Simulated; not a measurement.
# BaZrO3: testing the settings of optics runs, part 2 of 2

Aim: run 4 optics inputs for BaZrO3 as typed, and read from each log whether it ends well.

Plane waves, PAW; the settings change from run to run, as each input shows; no spin-orbit coupling unless a run is so named.

### 4 Input 3

input.yaml reads:

```yaml
crystal:
  lattice:
    - [4.2053518218, 0.0, 0.0]
    - [0.0, 4.2053518218, 0.0]
    - [0.0, 0.0, 4.2053518218]
  atoms:
    - { symbol: Ba, position: [0.0, 0.0, 0.0] }
    - { symbol: Zr, position: [0.5, 0.5, 0.5] }
    - { symbol: O, position: [0.0, 0.5, 0.5] }
    - { symbol: O, position: [0.5, 0.0, 0.5] }
    - { symbol: O, position: [0.5, 0.5, 0.0] }
kpoints:
  mp_grid: { grid: [6, 6, 6] }
hamiltonian:
  xc: pbesol
scf:
  occupations: { method: fixed }
output:
  optics:
    e_range: [0, 20]
    de: 0.05
    sigma: 0.05
    scissors: 0.6
    scheme: gaussian
    bands: scf
```

Launch:

```console
dft run input.yaml --threads 2 --pin off --max-ram 20275MiB --backend cpu --events-out ev --progress --plain --runs-dir out
```

What it wrote:

```text
Engine: dft, x86_64-unknown-linux-gnu
Pseudopotentials: kind: paw
Pseudopotential: Ba, paw, valence charge 10, recommended cutoff 420 eV (normal), Ba.paw
Pseudopotential: Zr, paw, valence charge 12, recommended cutoff 420 eV (normal), Zr.paw
Pseudopotential: O, paw, valence charge 6, recommended cutoff 420 eV (normal), O.paw
Functional definition: PBEsol
  exchange = pbesol_x
  correlation = pbesol_c
Crystal: 5 atoms, lattice volume = 74.372 Å³
Basis set: ecut = 420 eV, 1419 PW (Γ)
Bands: 25, of which v1, the nominal top of the filled ones, is band 20 counted from 1 (19 counted from 0)
Symmetry: 48 space group operations
Space group: Pm-3m (ITA 221), of the structure as read, at distance tolerance 4.2e-5 Å
k-points: 20 of 216
Non-local potential: Ba, projectors of the file, l = 0: 3, l = 1: 2, l = 2: 2, l = 3: 2
Non-local potential: Zr, projectors of the file, l = 0: 3, l = 1: 2, l = 2: 2, l = 3: 2
Non-local potential: O, projectors of the file, l = 0: 2, l = 1: 2, l = 2: 1
PAW form: soft (Blöchl's): semilocal exchange-correlation on the pseudo side does not see the compensation charge
PAW frozen core: Ba, regenerated for the run's functional, and the local potential with it (the file was generated under x = pbe(κ = 0.804, μ = 0.2195149727645171), c = pbe(β = 0.06672455060314922))
PAW frozen core: Zr, regenerated for the run's functional, and the local potential with it (the file was generated under x = pbe(κ = 0.804, μ = 0.2195149727645171), c = pbe(β = 0.06672455060314922))
PAW frozen core: O, regenerated for the run's functional, and the local potential with it (the file was generated under x = pbe(κ = 0.804, μ = 0.2195149727645171), c = pbe(β = 0.06672455060314922))
PAW one-centre angular grid: Ba, 194 points (default); XC on 64 Gauss nodes
PAW one-centre angular grid: Zr, 590 points (default); XC on 64 Gauss nodes
PAW one-centre angular grid: O, 110 points (default); XC on 64 Gauss nodes
Initial density: superposition of atomic densities (neutral atoms: chi_scale 0, normalization atom), corrected by the library's trained network
Initial wavefunctions: pseudopotential atomic-orbital guess
Functional: x = pbesol(κ = 0.804, μ = 0.12345679012345678), c = pbesol(β = 0.046)
SCF iter   1: F=—  HF=-11683.021152 eV  |F-HF|=—  |Δ(HF+E_count)|=         —  Δρ=1.60e-2  dr2=1.65e-1  ethr=1.77e-3  ⟨swp⟩=4.5  Hψ=2158  notcnv=0  defer=40
preconditioner: auto → Resta (q_TF=auto, 2.460 Å⁻¹)  ε∞=3.8  [insulator: Δε(μ)=2.898 eV  Ē_g=15.936 eV  n_scr=18 (ndim 8)  ℏωp=26.5 eV  f_vac=0.000  ε∞_Penn≈3.8]
SCF iter   2: F=—  HF=-11682.984416 eV  |F-HF|=—  |Δ(HF+E_count)|=   3.67e-2  Δρ=5.09e-3  dr2=1.32e-2  ethr=4.12e-4  ⟨swp⟩=2.2  Hψ=973  notcnv=0  defer=51
SCF iter   3: F=—  HF=-11682.981380 eV  |F-HF|=—  |Δ(HF+E_count)|=   3.04e-3  Δρ=1.16e-3  dr2=7.72e-4  ethr=3.29e-5  ⟨swp⟩=2.2  Hψ=815  notcnv=0  defer=57
SCF iter   4: F=—  HF=-11682.981363 eV  |F-HF|=—  |Δ(HF+E_count)|=   1.71e-5  Δρ=1.52e-4  dr2=1.15e-5  ethr=1.93e-6  ⟨swp⟩=2.0  Hψ=921  notcnv=0  defer=56
SCF iter   5: F=—  HF=-11682.981367 eV  |F-HF|=—  |Δ(HF+E_count)|=   3.75e-6  Δρ=3.60e-5  dr2=1.02e-6  ethr=2.88e-8  ⟨swp⟩=2.0  Hψ=830  notcnv=0  defer=29
SCF iter   6: F=—  HF=-11682.981370 eV  |F-HF|=—  |Δ(HF+E_count)|=   2.76e-6  Δρ=9.40e-6  dr2=6.05e-8  ethr=2.54e-9  ⟨swp⟩=2.0  Hψ=876  notcnv=0  defer=22
SCF iter   7: F=—  HF=-11682.981370 eV  |F-HF|=—  |Δ(HF+E_count)|=   8.50e-8  Δρ=1.36e-6  dr2=1.40e-9  ethr=1.51e-10  ⟨swp⟩=2.0  Hψ=828  notcnv=0  defer=22
SCF iter   8: F=—  HF=-11682.981370 eV  |F-HF|=—  |Δ(HF+E_count)|=   1.34e-9  Δρ=2.01e-7  dr2=2.41e-11  ethr=3.49e-12  ⟨swp⟩=2.1  Hψ=766  notcnv=0  defer=22
SCF iter   9: F=-11682.981370 eV  HF=-11682.981370 eV  |F-HF|=1.82e-12  |Δ(HF+E_count)|=  7.28e-12  Δρ=2.18e-8  dr2=1.82e-13  ethr=1.00e-12  ⟨swp⟩=9.2  Hψ=2237  notcnv=0
SCF 1 converged in 9 iterations: F = -11682.981370 eV  dr2 = 1.82e-13
Optics k sum: 0 of 20 k-points
[...]
SCF converged after 9 iterations
Free energy (F): -11682.981370 eV
Harris-Foulkes:  -11682.981370 eV  (|F-HF|=1.82e-12)
Internal energy: -11682.981370 eV  (E = F + TS)
E sigma→0 (E₀):  -11682.981370 eV
Fermi energy:    9.542426 eV
--- Per-component energies (eV) ---
  E_band       = -101.385495
  E_kinetic    = 1029.247389
  E_local      = -1948.637776  (includes V_loc(G=0)·N_el)
  E_nonlocal   = 279.717557
  E_hartree    = 686.315061
  E_xc         = -549.634989
  E_vxc        = -611.308436  (∫ρ·V_xc dr)
  E_paw        = -8495.617384  (= ΣΔE_a)
  E_vpaw       = -223.041694  (= ΣTr[D̂ρ^β])
  E_aug_tail   = 0.007343  (compensation charges beyond the density's cutoff)
  E_ewald      = -2684.801588
  E_core_change = 0.423017  (= ΣΔE_core)
  E_smearing   = -0.000000  (= −TS)
  E_closure    = -0.000000  (closes the sum)
  Σ components = -11682.981370   (vs F -11682.981370, Δ=0.00e0)
--- Band table (eV; the first three rows and the last of 20) ---
  k-point 0: bands = ["-37.3621", "-15.5960", "-15.5589", "-15.5589", "-15.5589", "-6.6984", "-6.4047", "-6.4047", "-0.7346", "-0.7346", "-0.7346", "8.0857", "8.0857", "8.0857", "8.5428", "8.5428", "8.5428", "9.3374", "9.3374", "9.3374", "12.6779", "12.6779", "12.6779", "14.1685", "14.1685"]
  k-point 1: bands = ["-37.3613", "-15.7179", "-15.5572", "-15.5572", "-15.4831", "-6.7026", "-6.3992", "-6.2246", "-0.7172", "-0.7172", "-0.6852", "7.6414", "7.9979", "7.9979", "8.3024", "8.3024", "8.3576", "8.6877", "9.2490", "9.2490", "12.7593", "13.2792", "13.2792", "14.5869", "14.5983"]
  k-point 2: bands = ["-37.3598", "-15.8616", "-15.5537", "-15.5537", "-15.4269", "-6.8036", "-6.3881", "-5.7390", "-0.6819", "-0.6819", "-0.5874", "6.5047", "7.7814", "7.7814", "7.9406", "7.9406", "7.9896", "8.0349", "9.1398", "9.1398", "12.9414", "14.4834", "14.4834", "15.4607", "15.5688"]
  k-point 19: bands = ["-37.3532", "-15.7825", "-15.7825", "-15.7825", "-15.4681", "-5.4874", "-5.4874", "-5.4874", "-1.2295", "-1.2295", "-1.2295", "5.8454", "5.8454", "6.0264", "7.0309", "7.0309", "7.0309", "9.5424", "9.5424", "9.5424", "15.4952", "15.4952", "15.4952", "16.4477", "16.4477"]
```

Wall time 11 s (2 threads of AMD EPYC 7R13 (Zen 3), shared host); peak memory 0.86 GiB.

optics.tsv begins:

```
# eps_inf(xx yy zz) = 3.046357 3.046357 3.046357
# eps_inf_bands = summed_by_request
# eps_inf_summed_bands(xx yy zz) = 3.046357 3.046357 3.046357
# eps2_relative_error = 0.0039
# eps_inf_relative_error = 0.0037
# f_sum_n_eff(xx yy zz) = 9.295941 9.295941 9.295941 of n_electrons = 40.000000
# n_bands = 25
# valid_up_to_ev = 5.281084
# least_direct_gap_ev = 3.340422e0 at k(fractional) = 0.000000 0.000000 0.000000, k_point = 0, channel = 0, bands = 19 20 (counted from 0)
```

The dielectric function from optics.tsv (isotropic), one row in 2 (narrow peaks fall between the rows), cut at 5.2 eV, above which the bands summed leave lines out:

```tsv
E (eV)	ε₂ xx	ε₁ xx
3.75	0.00	4.24
3.85	0.00	4.41
3.95	0.07	4.65
4.05	0.24	4.81
4.15	0.37	4.94
4.25	0.51	5.08
4.35	0.66	5.23
4.45	0.85	5.41
4.55	1.19	5.49
4.65	1.24	5.47
4.75	1.49	5.86
4.85	2.01	5.85
4.95	2.32	5.74
5.05	2.57	5.67
5.15	2.82	5.60
5.25	3.09	5.52
```

Tallest peaks of ε₂ in the range shown: 1.3 at 4.60 eV. ε₂ still climbs above these at the end of the range, so the main peak lies higher.

### 5 Input 4

Edit input.yaml of step 4 so:

```diff
@@ -12,5 +12,5 @@
 kpoints:
-  mp_grid: { grid: [6, 6, 6] }
+  mp_grid: { grid: [4, 4, 4] }
 hamiltonian:
-  xc: pbesol
+  xc: r2scan
 scf:
@@ -19,7 +19,11 @@
   optics:
-    e_range: [0, 20]
-    de: 0.05
-    sigma: 0.05
-    scissors: 0.6
+    e_range: [0, 15]
+    de: 0.1
+    sigma: 0.15
+    scissors: 1.5
     scheme: gaussian
     bands: scf
+  write_density: true
+  write_potential: true
+  elf: true
+  volumetric_format: npy
```

Launch:

```console
dft run input.yaml --threads 2 --pin off --max-ram 20275MiB --backend cpu --events-out ev --progress --plain --runs-dir out
```

What it wrote:

```text
[... 11 set-up lines as earlier in the session ...]
Crystal: 5 atoms, lattice volume = 74.372 Å³
Basis set: ecut = 500 eV, 1863 PW (Γ), exchange–correlation on 128×128×128 points (64 copies of the dense FFT grid, shifted against one another)
Bands: 25, of which v1, the nominal top of the filled ones, is band 20 counted from 1 (19 counted from 0)
[... 2 set-up lines as earlier in the session ...]
k-points: 10 of 64
[... 13 set-up lines as earlier in the session ...]
SCF iter   1: F=—  HF=-11875.308342 eV  |F-HF|=—  |Δ(HF+E_count)|=         —  Δρ=1.18e-2  dr2=1.38e-1  dr2_τ=2.27e-1  ethr=1.77e-3  ⟨swp⟩=4.4  Hψ=1052  notcnv=0  defer=23
preconditioner: auto → Resta (q_TF=auto, 2.460 Å⁻¹)  ε∞=3.4  [insulator: Δε(μ)=4.023 eV  Ē_g=17.155 eV  n_scr=18 (ndim 8)  ℏωp=26.5 eV  f_vac=0.000  ε∞_Penn≈3.4]
SCF iter   2: F=—  HF=-11875.416804 eV  |F-HF|=—  |Δ(HF+E_count)|=   1.08e-1  Δρ=5.75e-3  dr2=1.03e-2  dr2_τ=5.49e-3  ethr=3.44e-4  ⟨swp⟩=2.6  Hψ=518  notcnv=0  defer=25
SCF iter   3: F=—  HF=-11875.415408 eV  |F-HF|=—  |Δ(HF+E_count)|=   1.40e-3  Δρ=2.39e-3  dr2=2.69e-3  dr2_τ=2.80e-4  ethr=2.57e-5  ⟨swp⟩=2.2  Hψ=464  notcnv=0  defer=27
SCF iter   4: F=—  HF=-11875.414923 eV  |F-HF|=—  |Δ(HF+E_count)|=   4.84e-4  Δρ=3.96e-4  dr2=6.09e-5  dr2_τ=1.26e-5  ethr=6.73e-6  ⟨swp⟩=2.6  Hψ=406  notcnv=0  defer=27
SCF iter   5: F=—  HF=-11875.414947 eV  |F-HF|=—  |Δ(HF+E_count)|=   2.34e-5  Δρ=8.26e-5  dr2=4.74e-6  dr2_τ=3.19e-7  ethr=1.52e-7  ⟨swp⟩=2.1  Hψ=401  notcnv=0  defer=23
SCF iter   6: F=—  HF=-11875.414950 eV  |F-HF|=—  |Δ(HF+E_count)|=   2.82e-6  Δρ=1.51e-5  dr2=1.66e-7  dr2_τ=1.92e-8  ethr=1.18e-8  ⟨swp⟩=2.0  Hψ=430  notcnv=0  defer=11
SCF iter   7: F=—  HF=-11875.414951 eV  |F-HF|=—  |Δ(HF+E_count)|=   1.29e-6  Δρ=2.53e-6  dr2=5.28e-9  dr2_τ=3.13e-10  ethr=4.16e-10  ⟨swp⟩=2.1  Hψ=343  notcnv=0  defer=10
SCF iter   8: F=—  HF=-11875.414951 eV  |F-HF|=—  |Δ(HF+E_count)|=  1.26e-10  Δρ=2.96e-7  dr2=6.46e-11  dr2_τ=5.05e-12  ethr=1.32e-11  ⟨swp⟩=2.2  Hψ=361  notcnv=0  defer=10
SCF iter   9: F=-11875.414951 eV  HF=-11875.414951 eV  |F-HF|=0.00e0  |Δ(HF+E_count)|=  2.36e-11  Δρ=4.12e-8  dr2=1.15e-12  dr2_τ=1.57e-13  ethr=1.00e-12  ⟨swp⟩=8.9  Hψ=1191  notcnv=0
SCF 1 converged in 9 iterations: F = -11875.414951 eV  dr2 = 1.15e-12
Optics k sum: 0 of 10 k-points
[...]
SCF converged after 9 iterations
Free energy (F): -11875.414951 eV
Harris-Foulkes:  -11875.414951 eV  (|F-HF|=0.00e0)
Internal energy: -11875.414951 eV  (E = F + TS)
E sigma→0 (E₀):  -11875.414951 eV
Fermi energy:    9.394156 eV
--- Per-component energies (eV) ---
  E_band       = -125.963216
  E_kinetic    = 1035.267025
  E_local      = -1951.584165  (includes V_loc(G=0)·N_el)
  E_nonlocal   = 272.150044
  E_hartree    = 692.468354
  E_xc         = -538.160178
  E_vxc        = -682.763725  (∫ρ·V_xc dr)
  E_paw        = -8700.567312  (= ΣΔE_a)
  E_vpaw       = -224.273289  (= ΣTr[D̂ρ^β])
  E_aug_tail   = 0.003019  (compensation charges beyond the density's cutoff)
  E_vtau       = 40.301143  (kinetic-family band-sum trace: ∫τ·v_τ [+ j·A + Jᵃ·Aᵃ] dr)
  E_ewald      = -2684.801588
  E_core_change = -0.190148  (= ΣΔE_core)
  E_smearing   = -0.000000  (= −TS)
  E_closure    = 0.000000  (closes the sum)
  Σ components = -11875.414951   (vs F -11875.414951, Δ=0.00e0)
--- Band table (eV; the first three rows and the last of 10) ---
  k-point 0: bands = ["-39.1544", "-16.5826", "-16.5826", "-16.5826", "-16.5008", "-7.8995", "-7.6542", "-7.6542", "-1.2398", "-1.2398", "-1.2398", "7.9213", "7.9213", "7.9213", "8.3823", "8.3823", "8.3823", "9.1663", "9.1663", "9.1663", "13.1198", "13.1198", "13.1198", "14.6306", "14.6306"]
  k-point 1: bands = ["-39.1527", "-16.8008", "-16.5792", "-16.5792", "-16.3887", "-7.9495", "-7.6445", "-7.2160", "-1.2043", "-1.2043", "-1.1530", "6.9117", "7.7459", "7.7459", "7.9757", "7.9757", "8.0553", "8.1568", "9.0148", "9.0148", "13.2854", "14.2785", "14.2785", "15.4629", "15.5430"]
  k-point 2: bands = ["-39.1510", "-16.9495", "-16.5758", "-16.5758", "-16.3382", "-8.0568", "-7.6347", "-6.6780", "-1.1681", "-1.1681", "-1.0670", "5.7074", "7.5146", "7.5146", "7.6727", "7.6910", "7.6910", "7.7728", "8.9249", "8.9249", "13.4781", "15.5607", "15.5607", "16.3947", "16.7205"]
  k-point 9: bands = ["-39.1445", "-16.8385", "-16.8385", "-16.8385", "-16.3692", "-6.7013", "-6.7013", "-6.7013", "-1.7090", "-1.7090", "-1.7090", "5.6098", "5.6098", "5.9100", "6.8858", "6.8858", "6.8858", "9.3942", "9.3942", "9.3942", "16.0510", "16.0510", "16.0510", "16.8481", "16.8481"]
```

Wall time 14 s (2 threads of AMD EPYC 7R13 (Zen 3), shared host); peak memory 0.87 GiB.

From the head of optics.tsv:

```
# eps_inf(xx yy zz) = 2.511303 2.511303 2.511303
# eps_inf_bands = summed_by_request
# eps_inf_summed_bands(xx yy zz) = 2.511303 2.511303 2.511303
# eps2_relative_error = 0.0046
# eps_inf_relative_error = 0.0037
# f_sum_n_eff(xx yy zz) = 9.501542 9.501542 9.501542 of n_electrons = 40.000000
# n_bands = 25
# valid_up_to_ev = 6.514337
# least_direct_gap_ev = 3.953533e0 at k(fractional) = 0.000000 0.000000 0.000000, k_point = 0, channel = 0, bands = 19 20 (counted from 0)
```

The dielectric function from optics.tsv (isotropic), one row in 2, cut at 6.5 eV, above which the bands summed leave lines out:

```tsv
E (eV)	ε₂ xx	ε₁ xx
4.10	0.00	3.02
4.30	0.00	3.10
4.50	0.00	3.19
4.70	0.00	3.30
4.90	0.00	3.43
5.10	0.00	3.60
5.30	0.01	3.83
5.50	0.12	4.16
5.70	0.36	4.44
5.90	0.64	4.72
6.10	1.02	4.94
6.30	1.53	5.20
6.50	2.16	5.14
```

### 6 How the runs ended

What follows sums up all 2 parts.

```tsv
input	settings	ended	result	fault	time
1	r2SCAN, 4×4×4, fermi-dirac width 5 eV, scissors 0 eV	converged	ε∞ 3.81; tallest peak of ε₂: no peak (complete to 7.6 eV)	a broadening of 5 eV washes out every line	14 s
2	PBE, 4×4×4, gaussian width 0.03 eV, scissors 0 eV	converged	ε∞ 4.99; tallest peak of ε₂: 9.8 at 6.20 eV		14 s
3	PBEsol, 6×6×6, gaussian width 0.05 eV, scissors 0.6 eV	converged	ε∞ 3.05; tallest peak of ε₂: not reached: the spectrum is complete only to 5.2 eV		11 s
4	r2SCAN, 4×4×4, gaussian width 0.15 eV, scissors 1.5 eV	converged	ε∞ 2.51; tallest peak of ε₂: not reached: the spectrum is complete only to 6.5 eV		14 s
```

**Reading.** 4 converged. Among the runs without a faulty setting ε∞ spans 2.51 (r2SCAN, scissors 1.5 eV) to 4.99 (PBE, scissors 0 eV); the bands summed and other settings may differ too, as the inputs show. These numbers test the settings; they aren't properties of the solid.
